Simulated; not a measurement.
# TiO2: field gradients as cell or settings change, part 3 of 4

More tests of how the quadrupolar parameters of TiO2 respond to changes of cell, atoms or settings. The cell is an entry of the Crystallography Open Database (COD). Its positions were relaxed in an earlier run. Planned: ions relaxed at fixed cell; a check of total_charge; functional r2SCAN at the relaxed positions; a check of symmetry with magnetization.

DFT, PBE, plane-wave PAW, default files, scalar-relativistic, frozen cores, as far as a step names no other. The steps go on from the part before.

**4. Functional r2SCAN at the relaxed positions**

Input file input.yaml:

```yaml
crystal:
  lattice:
    - [5.145, 0.0, 0.0]
    - [0.0, 9.185, 0.0]
    - [0.0, 0.0, 5.447]
  atoms:
    - { symbol: Ti, position: [0.1386016114, 0.1289863995, 0.9055767491] }
    - { symbol: Ti, position: [0.6386016114, 0.3710136005, 0.0944232509] }
    - { symbol: Ti, position: [0.8613983886, 0.6289863995, 0.5944232509] }
    - { symbol: Ti, position: [0.3613983886, 0.8710136005, 0.4055767491] }
    - { symbol: Ti, position: [0.8613983886, 0.8710136005, 0.0944232509] }
    - { symbol: Ti, position: [0.3613983886, 0.6289863995, 0.9055767491] }
    - { symbol: Ti, position: [0.1386016114, 0.3710136005, 0.4055767491] }
    - { symbol: Ti, position: [0.6386016114, 0.1289863995, 0.5944232509] }
    - { symbol: O, position: [0.4646122033, 0.2298869778, 0.8912570825] }
    - { symbol: O, position: [0.9646122033, 0.2701130222, 0.1087429175] }
    - { symbol: O, position: [0.5353877967, 0.7298869778, 0.6087429175] }
    - { symbol: O, position: [0.0353877967, 0.7701130222, 0.3912570825] }
    - { symbol: O, position: [0.5353877967, 0.7701130222, 0.1087429175] }
    - { symbol: O, position: [0.0353877967, 0.7298869778, 0.8912570825] }
    - { symbol: O, position: [0.4646122033, 0.2701130222, 0.3912570825] }
    - { symbol: O, position: [0.9646122033, 0.2298869778, 0.6087429175] }
    - { symbol: O, position: [0.8160539177, 0.0097705752, 0.8506325943] }
    - { symbol: O, position: [0.3160539177, 0.4902294248, 0.1493674057] }
    - { symbol: O, position: [0.1839460823, 0.5097705752, 0.6493674057] }
    - { symbol: O, position: [0.6839460823, 0.9902294248, 0.3506325943] }
    - { symbol: O, position: [0.1839460823, 0.9902294248, 0.1493674057] }
    - { symbol: O, position: [0.6839460823, 0.5097705752, 0.8506325943] }
    - { symbol: O, position: [0.8160539177, 0.4902294248, 0.3506325943] }
    - { symbol: O, position: [0.3160539177, 0.0097705752, 0.6493674057] }
kpoints:
  mp_grid: { grid: [5, 3, 5] }
scf:
  occupations: { method: fermi_dirac, width: 0.02 }
hamiltonian:
  xc: r2scan
  pseudopotentials: { kind: paw, frozen_core: stored }
output:
  forces: true
  stress: true
  populations: true
  efg: { quadrupole_moments_barn: { Ti: 0.247, O: -0.02558 } }
```

Run with:

```
$ dft run input.yaml --threads 4 --pin off --max-ram 8192MiB --backend cpu --events-out ev --progress --plain --runs-dir out
```

Output:

```text
Warning: RAYON_NUM_THREADS=4 ignored (pool sized by the plan → 4); use --threads N
Engine: dft, x86_64-unknown-linux-gnu
Pseudopotentials: kind: paw
Pseudopotential: Ti, paw, valence charge 12, recommended cutoff 500 eV (meta_gga), Ti.paw
Pseudopotential: O, paw, valence charge 6, recommended cutoff 500 eV (meta_gga), O.paw
Functional definition: r2SCAN
  parameter k0 = 0.174
  parameter k1 = 0.065
  parameter a1 = 4.9479
  exchange = r2scan_x(k0 = k0, k1 = k1, a1 = a1)
  correlation = r2scan_c
Crystal: 24 atoms, lattice volume = 257.408 Å³
Basis set: ecut = 500 eV, 6533 PW (Γ), exchange–correlation on 160×288×160 points (64 copies of the dense FFT grid, shifted against one another)
Bands: 120, of which v1, the nominal top of the filled ones, is band 96 counted from 1 (95 counted from 0)
Symmetry: 8 space group operations
Space group: Pbca (ITA 61), of the structure as read, at distance tolerance 6.4e-5 Å
k-points: 18 of 75
Non-local potential: Ti, projectors of the file, l = 0: 3, l = 1: 2, l = 2: 3, l = 3: 1
Non-local potential: O, projectors of the file, l = 0: 2, l = 1: 2, l = 2: 1
PAW form: soft (Blöchl's): semilocal exchange-correlation on the pseudo side does not see the compensation charge
PAW frozen core: Ti, as the file was generated: the input asks for it (`frozen_core: stored`)
PAW frozen core: O, as the file was generated: the input asks for it (`frozen_core: stored`)
PAW one-centre angular grid: Ti, 590 points (default); XC on 160 Gauss nodes
PAW one-centre angular grid: O, 302 points (default); XC on 160 Gauss nodes
Initial density: superposition of atomic densities (neutral atoms: chi_scale 0, normalization atom), corrected by the library's trained network
Initial wavefunctions: pseudopotential atomic-orbital guess
Functional: x = r2scan, c = r2scan; τ floored in thin density (d = 2e-4 eV/Å³)
SCF iter   1: F=—  HF=-29170.447374 eV  |F-HF|=—  |Δ(HF+E_count)|=         —  Δρ=2.66e-2  dr2=2.14e0  dr2_τ=1.55e0  ethr=1.77e-3  ⟨swp⟩=5.0  Hψ=8035  notcnv=0  defer=47
preconditioner: auto → Resta (q_TF=auto, 2.598 Å⁻¹)  ε∞=7.0  [insulator: Δε(μ)=3.212 eV  Ē_g=10.723 eV  σ=0.020 eV  W_gap=1.00  n_scr=66 (ndim 8)  ℏωp=26.2 eV  f_vac=0.040  D(μ)=0.00/eV (n_scr^D=0)  ε∞_Penn≈7.0]
SCF iter   2: F=—  HF=-29170.567020 eV  |F-HF|=—  |Δ(HF+E_count)|=   1.20e-1  Δρ=1.22e-2  dr2=1.87e-1  dr2_τ=1.12e-1  ethr=1.12e-3  ⟨swp⟩=3.0  Hψ=4366  notcnv=0  defer=278
SCF iter   3: F=—  HF=-29170.545021 eV  |F-HF|=—  |Δ(HF+E_count)|=   2.20e-2  Δρ=4.12e-3  dr2=2.61e-2  dr2_τ=2.23e-3  ethr=9.71e-5  ⟨swp⟩=2.3  Hψ=3193  notcnv=0  defer=278
SCF iter   4: F=—  HF=-29170.544760 eV  |F-HF|=—  |Δ(HF+E_count)|=   2.61e-4  Δρ=1.19e-3  dr2=2.12e-3  dr2_τ=4.41e-4  ethr=1.36e-5  ⟨swp⟩=2.1  Hψ=2901  notcnv=0  defer=278
SCF iter   5: F=—  HF=-29170.544946 eV  |F-HF|=—  |Δ(HF+E_count)|=   1.85e-4  Δρ=3.09e-4  dr2=2.36e-4  dr2_τ=3.25e-5  ethr=1.10e-6  ⟨swp⟩=2.0  Hψ=3056  notcnv=0  defer=278
SCF iter   6: F=—  HF=-29170.544948 eV  |F-HF|=—  |Δ(HF+E_count)|=   2.29e-6  Δρ=1.26e-4  dr2=5.33e-5  dr2_τ=4.16e-6  ethr=1.23e-7  ⟨swp⟩=2.0  Hψ=2896  notcnv=0  defer=278
SCF iter   7: F=—  HF=-29170.544881 eV  |F-HF|=—  |Δ(HF+E_count)|=   6.67e-5  Δρ=3.03e-5  dr2=2.73e-6  dr2_τ=1.33e-7  ethr=2.78e-8  ⟨swp⟩=2.0  Hψ=2982  notcnv=0  defer=278
SCF iter   8: F=—  HF=-29170.544882 eV  |F-HF|=—  |Δ(HF+E_count)|=   7.54e-7  Δρ=9.72e-6  dr2=2.44e-7  dr2_τ=2.02e-8  ethr=1.42e-9  ⟨swp⟩=2.0  Hψ=2962  notcnv=0  defer=278
SCF iter   9: F=-29170.544882 eV  HF=-29170.544882 eV  |F-HF|=4.49e-9  |Δ(HF+E_count)|=   2.05e-8  Δρ=1.83e-6  dr2=1.00e-8  dr2_τ=5.48e-10  ethr=5.21e-11  ⟨swp⟩=10.1  Hψ=8968  notcnv=0
SCF 1 converged in 9 iterations: F = -29170.544882 eV  dr2 = 1.00e-8
SCF converged after 9 iterations
Free energy (F): -29170.544882 eV
Harris-Foulkes:  -29170.544882 eV  (|F-HF|=4.49e-9)
Internal energy: -29170.544882 eV  (E = F + TS)
E sigma→0 (E₀):  -29170.544882 eV
Fermi energy:    9.288991 eV
--- Per-component energies (eV) ---
  E_band       = -1854.876792
  E_kinetic    = 5005.674443
  E_local      = -12967.087366  (includes V_loc(G=0)·N_el)
  E_nonlocal   = 766.912857
  E_hartree    = 4961.542492
  E_xc         = -1930.858681
  E_vxc        = -2772.507267  (∫ρ·V_xc dr)
  E_paw        = -10990.998227  (= ΣΔE_a)
  E_vpaw       = -1993.846163  (= ΣTr[D̂ρ^β])
  E_aug_tail   = 0.017551  (compensation charges beyond the density's cutoff)
  E_vtau       = 182.871288  (kinetic-family band-sum trace: ∫τ·v_τ [+ j·A + Jᵃ·Aᵃ] dr)
  E_ewald      = -14015.747950
  E_smearing   = -0.000000  (= −TS)
  E_closure    = -0.000000  (closes the sum)
  Σ components = -29170.544882   (vs F -29170.544882, Δ=0.00e0)
--- Forces (eV/Å), atoms counted from 1 ---
  atom   1  Ti    -0.00652561    -0.03230413    -0.01784734
  atom   2  Ti    -0.00652561     0.03230413     0.01784734
  atom   3  Ti     0.00652561    -0.03230413     0.01784734
  atom   4  Ti     0.00652561     0.03230413    -0.01784734
  atom   5  Ti     0.00652561     0.03230413     0.01784734
  atom   6  Ti     0.00652561    -0.03230413    -0.01784734
  atom   7  Ti    -0.00652561     0.03230413    -0.01784734
  atom   8  Ti    -0.00652561    -0.03230413     0.01784734
  atom   9  O     -0.01817391    -0.00850708    -0.02745654
  atom  10  O     -0.01817391     0.00850708     0.02745654
  atom  11  O      0.01817391    -0.00850708     0.02745654
  atom  12  O      0.01817391     0.00850708    -0.02745654
  atom  13  O      0.01817391     0.00850708     0.02745654
  atom  14  O      0.01817391    -0.00850708    -0.02745654
  atom  15  O     -0.01817391     0.00850708    -0.02745654
  atom  16  O     -0.01817391    -0.00850708     0.02745654
  atom  17  O      0.08645189     0.02548826     0.04274068
  atom  18  O      0.08645189    -0.02548826    -0.04274068
  atom  19  O     -0.08645189     0.02548826    -0.04274068
  atom  20  O     -0.08645189    -0.02548826     0.04274068
  atom  21  O     -0.08645189    -0.02548826    -0.04274068
  atom  22  O     -0.08645189     0.02548826     0.04274068
  atom  23  O      0.08645189    -0.02548826     0.04274068
  atom  24  O      0.08645189     0.02548826    -0.04274068
  max |Σ_I F_I| component: 2.78e-17 eV/Å
--- Stress (GPa, compression-positive) ---
       -0.759165      -0.000000       0.000000
       -0.000000      -0.224738      -0.000000
        0.000000      -0.000000       0.062859
  P = ⅓ Tr σ = -0.3070 GPa (-3.070 kbar)
--- PAW observables at the nuclei: V_zz in 10²¹ V/m², potentials from the cell's mean, atoms counted from 1 ---
  atom   1  Ti V_zz =    +1.968697   η = 0.8475   by run symmetry: allowed   C_q = +11.7579 MHz
            electrostatic potential = -2525.671172 V   contact ρ = none
  atom   2  Ti V_zz =    +1.968697   η = 0.8475   by run symmetry: allowed   C_q = +11.7579 MHz
            electrostatic potential = -2525.671172 V   contact ρ = none
  atom   3  Ti V_zz =    +1.968697   η = 0.8475   by run symmetry: allowed   C_q = +11.7579 MHz
            electrostatic potential = -2525.671172 V   contact ρ = none
  atom   4  Ti V_zz =    +1.968697   η = 0.8475   by run symmetry: allowed   C_q = +11.7579 MHz
            electrostatic potential = -2525.671172 V   contact ρ = none
  atom   5  Ti V_zz =    +1.968697   η = 0.8475   by run symmetry: allowed   C_q = +11.7579 MHz
            electrostatic potential = -2525.671172 V   contact ρ = none
  atom   6  Ti V_zz =    +1.968697   η = 0.8475   by run symmetry: allowed   C_q = +11.7579 MHz
            electrostatic potential = -2525.671172 V   contact ρ = none
  atom   7  Ti V_zz =    +1.968697   η = 0.8475   by run symmetry: allowed   C_q = +11.7579 MHz
            electrostatic potential = -2525.671172 V   contact ρ = none
  atom   8  Ti V_zz =    +1.968697   η = 0.8475   by run symmetry: allowed   C_q = +11.7579 MHz
            electrostatic potential = -2525.671172 V   contact ρ = none
  atom   9  O  V_zz =    -2.645984   η = 0.7598   by run symmetry: allowed   C_q = +1.6366 MHz
            electrostatic potential = -624.288353 V   contact ρ = none
  atom  10  O  V_zz =    -2.645984   η = 0.7598   by run symmetry: allowed   C_q = +1.6366 MHz
            electrostatic potential = -624.288353 V   contact ρ = none
  atom  11  O  V_zz =    -2.645984   η = 0.7598   by run symmetry: allowed   C_q = +1.6366 MHz
            electrostatic potential = -624.288353 V   contact ρ = none
  atom  12  O  V_zz =    -2.645984   η = 0.7598   by run symmetry: allowed   C_q = +1.6366 MHz
            electrostatic potential = -624.288353 V   contact ρ = none
  atom  13  O  V_zz =    -2.645984   η = 0.7598   by run symmetry: allowed   C_q = +1.6366 MHz
            electrostatic potential = -624.288353 V   contact ρ = none
  atom  14  O  V_zz =    -2.645984   η = 0.7598   by run symmetry: allowed   C_q = +1.6366 MHz
            electrostatic potential = -624.288353 V   contact ρ = none
  atom  15  O  V_zz =    -2.645984   η = 0.7598   by run symmetry: allowed   C_q = +1.6366 MHz
            electrostatic potential = -624.288353 V   contact ρ = none
  atom  16  O  V_zz =    -2.645984   η = 0.7598   by run symmetry: allowed   C_q = +1.6366 MHz
            electrostatic potential = -624.288353 V   contact ρ = none
  atom  17  O  V_zz =    +2.218218   η = 0.9618   by run symmetry: allowed   C_q = -1.3720 MHz
            electrostatic potential = -624.308729 V   contact ρ = none
  atom  18  O  V_zz =    +2.218218   η = 0.9618   by run symmetry: allowed   C_q = -1.3720 MHz
            electrostatic potential = -624.308729 V   contact ρ = none
  atom  19  O  V_zz =    +2.218218   η = 0.9618   by run symmetry: allowed   C_q = -1.3720 MHz
            electrostatic potential = -624.308729 V   contact ρ = none
  atom  20  O  V_zz =    +2.218218   η = 0.9618   by run symmetry: allowed   C_q = -1.3720 MHz
            electrostatic potential = -624.308729 V   contact ρ = none
  atom  21  O  V_zz =    +2.218218   η = 0.9618   by run symmetry: allowed   C_q = -1.3720 MHz
            electrostatic potential = -624.308729 V   contact ρ = none
  atom  22  O  V_zz =    +2.218218   η = 0.9618   by run symmetry: allowed   C_q = -1.3720 MHz
            electrostatic potential = -624.308729 V   contact ρ = none
  atom  23  O  V_zz =    +2.218218   η = 0.9618   by run symmetry: allowed   C_q = -1.3720 MHz
            electrostatic potential = -624.308729 V   contact ρ = none
  atom  24  O  V_zz =    +2.218218   η = 0.9618   by run symmetry: allowed   C_q = -1.3720 MHz
            electrostatic potential = -624.308729 V   contact ρ = none
--- Band table (eV; the first three rows and the last of 18) ---
  k-point 0: bands = ["-50.7607", "-50.7507", "-50.7371", "-50.7289", "-50.7286", "-50.7271", "-50.7095", "-50.7093", "-26.1554", "-26.1302", "-26.1150", "-26.1135", "-26.0988", "-26.0365", "-26.0328", "-25.9862", "-25.9701", "-25.9463", "-25.9427", "-25.9343", "-25.9188", "-25.9164", "-25.9109", "-25.8749", "-25.8586", "-25.8537", "-25.8503", "-25.8280", "-25.8271", "-25.8186", "-25.8150", "-25.8067", "-10.8810", "-10.1630", "-10.1607", "-9.8474", "-9.6163", "-9.5447", "-9.5378", "-9.5245", "-9.4359", "-9.4279", "-9.3569", "-9.3531", "-9.3466", "-9.2664", "-9.1506", "-9.0668", "2.9984", "2.9997", "3.3137", "3.3368", "3.4943", "3.5071", "3.6006", "3.6217", "3.6421", "3.9063", "3.9095", "3.9187", "3.9819", "4.0178", "4.0756", "4.3323", "4.3940", "4.4418", "4.5365", "4.5592", "4.8175", "4.8487", "5.2221", "5.2515", "5.3434", "5.4930", "5.5700", "5.7537", "5.8033", "5.8068", "5.8770", "6.1429", "6.2450", "6.4232", "6.4912", "6.6406", "6.7052", "6.9391", "7.1279", "7.1370", "7.1847", "7.2059", "7.2792", "7.3310", "7.4311", "7.7075", "7.7538", "7.9209", "10.6633", "11.0320", "11.1851", "11.1879", "11.2347", "11.2642", "11.3667", "11.4430", "11.5019", "11.6117", "11.6236", "11.7006", "11.9664", "11.9860", "11.9930", "12.0017", "12.0953", "12.2437", "12.2997", "12.3514", "12.3878", "12.4323", "12.9869", "13.0222"]
  k-point 1: bands = ["-50.7587", "-50.7500", "-50.7401", "-50.7366", "-50.7251", "-50.7207", "-50.7108", "-50.7099", "-26.1539", "-26.1339", "-26.1160", "-26.1133", "-26.0935", "-26.0291", "-26.0228", "-26.0103", "-25.9533", "-25.9529", "-25.9511", "-25.9282", "-25.9278", "-25.9156", "-25.9154", "-25.8696", "-25.8640", "-25.8551", "-25.8478", "-25.8336", "-25.8208", "-25.8141", "-25.8100", "-25.8097", "-10.7808", "-10.1875", "-10.1872", "-9.7887", "-9.7537", "-9.6407", "-9.5783", "-9.4885", "-9.4093", "-9.3856", "-9.3607", "-9.3376", "-9.2962", "-9.2189", "-9.1873", "-9.0962", "3.0830", "3.1195", "3.1859", "3.3604", "3.4285", "3.4536", "3.4669", "3.7670", "3.7754", "3.8141", "3.8948", "3.9696", "4.0104", "4.2279", "4.2350", "4.2643", "4.4099", "4.5809", "4.6072", "4.6226", "4.9297", "4.9775", "5.0109", "5.2301", "5.2361", "5.3024", "5.5912", "5.6006", "5.8112", "6.0507", "6.0993", "6.1167", "6.1359", "6.6022", "6.6149", "6.6437", "6.7902", "6.7993", "6.8593", "6.9206", "6.9754", "7.0402", "7.0837", "7.3516", "7.3921", "7.5678", "7.6291", "7.7843", "10.9386", "11.0240", "11.2065", "11.2299", "11.2432", "11.3107", "11.3569", "11.4438", "11.4874", "11.6122", "11.6313", "11.7603", "11.8242", "11.8334", "12.1211", "12.1237", "12.1261", "12.2431", "12.3666", "12.3865", "12.4159", "12.5537", "12.7390", "12.9614"]
  k-point 2: bands = ["-50.7533", "-50.7479", "-50.7455", "-50.7444", "-50.7194", "-50.7154", "-50.7143", "-50.7118", "-26.1481", "-26.1346", "-26.1301", "-26.1223", "-26.0506", "-26.0329", "-26.0299", "-26.0024", "-25.9843", "-25.9529", "-25.9454", "-25.9432", "-25.9214", "-25.9092", "-25.9086", "-25.8970", "-25.8524", "-25.8506", "-25.8436", "-25.8424", "-25.8144", "-25.8132", "-25.8072", "-25.8058", "-10.5052", "-10.2247", "-10.2241", "-10.1267", "-9.6692", "-9.6448", "-9.6388", "-9.4706", "-9.3967", "-9.3494", "-9.3364", "-9.2820", "-9.2666", "-9.2257", "-9.1916", "-9.1727", "3.1402", "3.2297", "3.2380", "3.2537", "3.3731", "3.4333", "3.5676", "3.7362", "3.9045", "3.9288", "3.9472", "3.9840", "4.0204", "4.1527", "4.2096", "4.3392", "4.6340", "4.6579", "4.7014", "4.7286", "4.9213", "5.2044", "5.2535", "5.2892", "5.2918", "5.4426", "5.4850", "5.6896", "5.7374", "5.8283", "5.8399", "6.0884", "6.1731", "6.3863", "6.4003", "6.5196", "6.5206", "6.8310", "6.8498", "6.9329", "6.9437", "6.9950", "7.1104", "7.2336", "7.2355", "7.2759", "7.4011", "7.4618", "11.0473", "11.1518", "11.2513", "11.2787", "11.3366", "11.3654", "11.3865", "11.4193", "11.5031", "11.6202", "11.6651", "11.6788", "11.7333", "11.8980", "12.0667", "12.1063", "12.2684", "12.2849", "12.4083", "12.4977", "12.5644", "12.5758", "12.7149", "12.8082"]
  k-point 17: bands = ["-50.7449", "-50.7434", "-50.7416", "-50.7415", "-50.7219", "-50.7204", "-50.7192", "-50.7191", "-26.1417", "-26.1349", "-26.1312", "-26.1250", "-26.0627", "-26.0616", "-26.0548", "-26.0326", "-25.9543", "-25.9496", "-25.9484", "-25.9392", "-25.8868", "-25.8802", "-25.8755", "-25.8729", "-25.8566", "-25.8534", "-25.8518", "-25.8505", "-25.8246", "-25.8218", "-25.8195", "-25.8176", "-10.1785", "-10.1162", "-10.0326", "-10.0125", "-9.7007", "-9.6758", "-9.6401", "-9.5747", "-9.5089", "-9.4693", "-9.4253", "-9.3966", "-9.2950", "-9.2937", "-9.2385", "-9.2265", "3.1749", "3.2769", "3.2894", "3.3030", "3.4114", "3.4617", "3.5258", "3.6268", "3.9017", "3.9409", "3.9811", "4.0178", "4.1147", "4.1927", "4.2210", "4.2997", "4.5529", "4.7398", "4.7699", "4.8835", "4.9606", "5.0423", "5.1285", "5.2594", "5.4018", "5.5147", "5.6026", "5.7023", "5.8291", "5.9458", "6.0394", "6.1011", "6.2223", "6.2982", "6.3466", "6.4012", "6.4593", "6.5864", "6.6294", "6.7281", "6.8571", "6.8973", "6.9753", "7.0197", "7.2582", "7.3314", "7.3963", "7.4697", "11.1670", "11.2102", "11.2557", "11.2815", "11.3255", "11.3650", "11.3979", "11.4682", "11.6050", "11.6555", "11.7007", "11.7167", "11.9786", "11.9972", "12.0660", "12.0946", "12.2875", "12.3097", "12.3893", "12.4528", "12.5487", "12.5896", "12.6153", "12.6496"]
--- Löwdin populations: 24 sites ---
  site symbol       q [e]
     0     Ti     10.5597
     1     Ti     10.5597
     2     Ti     10.5597
     3     Ti     10.5597
     4     Ti     10.5597
     5     Ti     10.5597
     6     Ti     10.5597
     7     Ti     10.5597
     8      O      6.7025
     9      O      6.7025
    10      O      6.7025
    11      O      6.7025
    12      O      6.7025
    13      O      6.7025
    14      O      6.7025
    15      O      6.7025
    16      O      6.6563
    17      O      6.6563
    18      O      6.6563
    19      O      6.6563
    20      O      6.6563
    21      O      6.6563
    22      O      6.6563
    23      O      6.6563
  spilling = 0.003395 (of n_electrons = 192.000000)
```

Run time: 17 s. Hardware: 4 threads of Intel Xeon Platinum 8488C (Sapphire Rapids), shared host; peak memory 1.9 GiB.

At the end: gap on the mesh 2.74 eV, largest force 0.100 eV/Å, pressure -0.3 GPa.

What changed since step 2 (V_zz in 10²¹ V/m²):

| site | atoms | V_zz, PBE, rigid cores | V_zz, r2SCAN, rigid cores | η, PBE, rigid cores | η, r2SCAN, rigid cores |
| --- | --- | --- | --- | --- | --- |
| Ti | 1, 2, 3, … | 2.00 | 1.97 | 0.85 | 0.85 |
| O9 | 9, 10, 11, … | -2.48 | -2.65 | 0.83 | 0.76 |
| O17 | 17, 18, 19, … | 2.07 | 2.22 | 0.87 | 0.96 |

The sizes of the gradients above 0.15 moved by 7 % in the median, 7 % at the site that moves most (small gradients counted from 0.15; O17, 2.07 to 2.22). The cutoff follows the datasets, from 420 to 500 eV. With rigid cores the core electrons don't respond to the crystal's field.

(Continued in part 4 of 4.)
